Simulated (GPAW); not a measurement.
A run of GPAW 26.7.0 is set up as follows.

run.py

```python
from ase import Atoms
from ase.dft.bandgap import bandgap
from ase.io import write
from ase.units import GPa
from gpaw import GPAW, PW

atoms = Atoms(['Cu', 'Cl', 'Cl'],
              cell=[[4.520648, 0.0, 0.0],
                    [0.0, 4.520648, 0.0],
                    [0.0, 0.0, 4.317712]],
              scaled_positions=[[0.0, 0.0, 0.0],
                                [0.0, 0.5, 0.0],
                                [0.5, 0.0, 0.0]],
              pbc=True)

calc = GPAW(mode=PW(600),
            xc='LDA',
            kpts={'size': (5, 5, 5), 'gamma': True},
            occupations={'name': 'fermi-dirac', 'width': 0.05},
            nbands=25,
            convergence={'density': 1e-05, 'energy': 1e-05},
            maxiter=150,
            txt='gpaw.txt')
atoms.calc = calc
energy = atoms.get_potential_energy()
forces = atoms.get_forces()
stress = atoms.get_stress()
calc.write('gs.gpw')
write('result.traj', atoms)
print(f'Energy: {energy:.6f} eV')
print('Forces (eV/A):')
print(forces.round(4))
print('Stress (GPa):', (stress / GPa).round(3))
print('Fermi level:', round(calc.get_fermi_level(), 4), 'eV')
print(f'Gap: {bandgap(calc)[0]:.4f} eV, direct: {bandgap(calc, direct=True)[0]:.4f} eV')

path = atoms.cell.bandpath('GXMGZRAZ,XR,MA', npoints=80, eps=1e-4)
bs_calc = calc.fixed_density(kpts=path, symmetry='off', nbands=42,
                             convergence={'bands': 'CBM+6.0', 'eigenstates': 1e-6}, txt='bands.txt')
bs = bs_calc.band_structure()
bs.write('bs.json')
print(f'Gap on the path: {bandgap(bs_calc)[0]:.4f} eV')
```

Potentials or basis: the program's PAW data sets (release 1.2.1) made for this functional, pw.

The run is started by

```sh
$ OMP_NUM_THREADS=1 python run.py
```

Problem. What does it give for the pressure?

Solution. -3.2 GPa.

Problem. Estimate the band gap along the path.

Solution. None (metal or under the smearing width).

Stress tensor (GPa, compression positive):
```
-4.49  0.00  0.00
 0.00 -4.49  0.00
 0.00  0.00 -0.62
```

Caveat: with these Cu and Au data sets, volumes or pressures lay over 1.5 % or 2 GPa off other programs in two to four cells of ten; an odd number of electrons without spin polarisation forces a metal; a magnetic or distorted state may lie lower; the run has no spin polarisation; semilocal functionals often make such compounds metallic where correlation or magnetic order opens a gap, which also shifts bond lengths.

Cost: the LDA band structure behind this (3 atoms in its input) took 93 s of wall time on one thread of Arm Neoverse V2. The host was shared with other jobs.
